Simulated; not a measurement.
# Ag in [Kr] 4d10 5s1: an all-electron calculation

Aim: the levels, the sizes of the orbitals and the parts of the energy of neutral silver.

The numbers are computed with a radial shooting solver on a logarithmic mesh, Libxc functionals (Dirac Kohn-Sham, PBE, spin-unpolarised, spherical densities, finite nucleus), except any that are marked as measured or tabulated.

### Step 1. The atom as given

| Quantity | Value |
| --- | --- |
| element | silver (Z = 47) |
| charge | 0 |
| electrons | 47 |
| configuration | [Kr] 4d10 5s1 |
| nuclear rms radius | 4.5454 fm |

The outer shells:

Ag
```
[Kr] core
4d [↑↓][↑↓][↑↓][↑↓][↑↓]
5s [↑ ]
```

### Step 2. Self-consistent calculation

The run's settings:

```text
Z 47
configuration [Kr] 4d10 5s1
relativity Dirac
functional pbe,pbe
spin unpolarised
j_filling average
nucleus finite rms 4.5454 fm
c 137.035999084
```

Run with:

```console
> python run_ks.py task.json out
```

This one command runs every case of the session in turn.

What does the calculation give?

**Answer**, as computed:

```
                        quantity                   value
                    total energy     -5317.13068 hartree
exchange-correlation share of it                  2.81 %
                            −T/E                  1.0465
          highest occupied level        5s1/2, -4.406 eV
    most extended occupied level  5s1/2, <r> = 3.17 bohr
 radius at density 0.001 e/bohr³               4.26 bohr
    maxima of the radial density                       4
         ionisation energy, NIST         7.576 (exp.) eV
```

The radial density shows 4 maxima for 5 occupied principal shells; where shells overlap, one shows as a shoulder or not at all. Relativity lifts −T/E to 1.046. Minus the highest eigenvalue, 4.406 eV, is 58 % of the tabulated ionisation energy (7.576 eV); the potential of a semilocal functional falls off too fast, so its top eigenvalue is too shallow. Spin polarisation and multiplet splitting are left out.

**Sources of the measured values.**

NIST reports: ionisation energy of Ag 7.57623 eV.

Time and hardware: the run behind this took 0.12 s of wall time on one thread (processor not recorded).
